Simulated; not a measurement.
# An interface of Ti on AlN, part 2 of 2

The task, for AlN: build the interface, and read its line-up and energy.

DFT PBE, scalar-relativistic, plane waves, PAW.

### 4 The substrate alone at its places in the stack

File input.yaml:

```yaml
crystal:
  lattice:
    - [3.1302395627, 0.0, 0.0]
    - [-1.5651197813, 2.7108669812, 0.0]
    - [0.0, 0.0, 32.1579684638]
  atoms:
    - { symbol: "N", position: [0.3886754615, 0.6113245385, 0.2464330581] }
    - { symbol: Al, position: [0.7219611928, 0.2780388072, 0.2552631922] }
    - { symbol: "N", position: [0.7220404743, 0.2779595257, 0.3185072769] }
    - { symbol: Al, position: [0.3886168338, 0.6113831662, 0.3311040209] }
    - { symbol: "N", position: [0.3884646857, 0.6115353143, 0.3935950978] }
    - { symbol: Al, position: [0.7217064679, 0.2782935321, 0.4076489672] }
    - { symbol: "N", position: [0.7215333697, 0.2784666303, 0.469979935] }
    - { symbol: Al, position: [0.3882214733, 0.6117785267, 0.4851990751] }
basis:
  ecutwfc: 420
kpoints:
  mp_grid: { grid: [12, 12, 1] }
hamiltonian:
  xc: pbe
scf:
  occupations: { method: gaussian, width: 0.1 }
output:
  forces: true
  stress: true
  eigenvalues: true
  write_density: true
  write_potential: true
  elf: true
  volumetric_format: npy
efield:
  axis: 3
  dipole_correction: true
  ramp_width: 0.04
```

Run with:

```
> dft run input.yaml --threads 4 --pin off --max-ram 10240MiB --backend cpu --events-out ev --progress --plain --runs-dir out
```

The log of the run, cut to the lines that bear on the results:

```text
[...]
WARN: The output density's exchange-correlation potential varies sharply where the density is thin. Do not read a vacuum level from v_tot or v_xc, or from such a field of the output density. On a cell that repeats whose density bears no net charge and no dipole along the vacuum's axis use [...]
SCF converged after 11 iterations
Free energy (F): -3693.698861 eV
[...]
E sigma→0 (E₀):  -3693.679557 eV
Entropy (-TS):   -0.038609 eV (-4.826 meV/atom)
Fermi energy:    -0.881758 eV
Dipole field:    D = 0.078111 V/Å  (p = 0.117794 e·Å, saw-weighted, corrected)
Work function:   Φ+ = 3.8652 eV   Φ− = 6.3770 eV
Levels:          The Fermi level and band energies are counted from a zero that moves with the ramp; work functions are not
[...]
--- Forces (eV/Å), atoms counted from 1 ---
  atom   1  N     -0.00476599     0.00275165     0.06475125
  atom   2  Al     0.00509583    -0.00294208    -0.14099342
  atom   3  N     -0.00894022     0.00516164     0.34482465
  atom   4  Al     0.00614383    -0.00354714    -0.37051412
  atom   5  N     -0.00631555     0.00364628     0.49334932
  atom   6  Al     0.00657255    -0.00379466    -0.61117157
  atom   7  N      0.00330786    -0.00190980     0.80596474
  atom   8  Al    -0.00109013     0.00062939    -0.58642877
[...]
--- Stress (GPa, compression-positive) ---
        1.985691      -0.002639       0.009994
       -0.002639       1.982643      -0.005770
        0.009995      -0.005771       0.121870
  P = ⅓ Tr σ = 1.3634 GPa (13.634 kbar)
--- Band table (eV; the first three rows and the last of 43) ---
  k-point 0: bands = ["-18.2352", "-16.8904", "-15.7903", "-14.1883", "-8.2725", "-6.1293", "-4.6250", "-4.6245", "-4.0352", "-3.3945", "-3.3930", "-2.4304", "-2.4289", "-1.8366", "-1.3667", "-1.3656", "-1.0858", "1.9665", "2.9297", "3.3767", "3.7413", "4.2942", "4.7263", "5.2179"]
[...]
```

Wall time 7 s (4 threads of Intel Xeon Platinum 8488C (Sapphire Rapids), shared host); peak memory 0.72 GiB.

From the log: work function 3.87 eV (top face), 6.38 eV (bottom face); dipole along +c 0.118 e·Å per cell.

### 5 The film alone at its places in the stack

File input.yaml:

```yaml
crystal:
  lattice:
    - [3.1302395627, 0.0, 0.0]
    - [-1.5651197813, 2.7108669812, 0.0]
    - [0.0, 0.0, 32.1579684638]
  atoms:
    - { symbol: Ti, position: [0.7226280959, 0.2773719041, 0.55402057] }
    - { symbol: Ti, position: [0.3894068433, 0.6105931567, 0.6211192297] }
    - { symbol: Ti, position: [0.7230704354, 0.2769295646, 0.6927057912] }
    - { symbol: Ti, position: [0.390341333, 0.609658667, 0.7566220037] }
basis:
  ecutwfc: 420
kpoints:
  mp_grid: { grid: [12, 12, 1] }
hamiltonian:
  xc: pbe
scf:
  occupations: { method: gaussian, width: 0.1 }
output:
  forces: true
  stress: true
  eigenvalues: true
  write_density: true
  write_potential: true
  elf: true
  volumetric_format: npy
efield:
  axis: 3
  dipole_correction: true
  ramp_width: 0.04
```

Run with:

```
> dft run input.yaml --threads 4 --pin off --max-ram 10240MiB --backend cpu --events-out ev --progress --plain --runs-dir out
```

The log of the run, cut to the lines that bear on the results:

```text
[...]
WARN: The input density's exchange-correlation potential varies sharply where the density is thin. Do not read a vacuum level from v_tot or v_xc, or from such a field of the output density. On a cell that repeats whose density bears no net charge and no dipole along the vacuum's axis use [...]
SCF converged after 8 iterations
Free energy (F): -9996.434264 eV
[...]
E sigma→0 (E₀):  -9996.414968 eV
Entropy (-TS):   -0.038593 eV (-9.648 meV/atom)
Fermi energy:    0.447433 eV
Dipole field:    D = 0.002484 V/Å  (p = 0.003745 e·Å, saw-weighted, corrected)
Work function:   Φ+ = 4.1135 eV   Φ− = 4.1934 eV
Levels:          The Fermi level and band energies are counted from a zero that moves with the ramp; work functions are not
[...]
--- Forces (eV/Å), atoms counted from 1 ---
  atom   1  Ti     0.00060409    -0.00034877     0.54213499
  atom   2  Ti     0.00091068    -0.00052578    -0.61469324
  atom   3  Ti     0.00234378    -0.00135318     0.09084316
  atom   4  Ti    -0.00385866     0.00222780    -0.01837338
[...]
--- Stress (GPa, compression-positive) ---
       -3.410544      -0.003206      -0.007469
       -0.003206      -3.414246       0.004312
       -0.007469       0.004312      -0.610674
  P = ⅓ Tr σ = -2.4785 GPa (-24.785 kbar)
--- Band table (eV; the first three rows and the last of 43) ---
[...]
```

It took 6.7 s on 4 threads of Intel Xeon Platinum 8488C (Sapphire Rapids), shared host; peak memory 0.75 GiB.

Read from this run: work function 4.11 eV (top face), 4.19 eV (bottom face).

### 6 What the interface gives

```
                                    quantity                value
               distance across the interface               2.21 Å
slope of the mean potential in base and film  -0.324, -0.036 eV/Å
 excess energy, interface and two free faces            6.72 J/m²
             work of separation, rigid parts            3.23 J/m²
```

### 7 Results

What follows sums up all 2 parts.

| quantity | value |
| --- | --- |
| excess energy, interface and two free faces (shift (0.5, 0.5)) | 6.72 J/m² |
| work of separation, rigid parts (shift (0.5, 0.5)) | 3.23 J/m² |

In words: The running mean of the potential is not flat in the middle of the layers, so no offset or barrier is read from so thin a stack. Against the base's bulk and the strained film's bulk the cell costs 6.72 J/m² for the interface and two free faces. Pulling the frozen parts apart takes 3.23 J/m². Spin polarisation is off in the runs that give these values; a magnetic solution could lie lower.
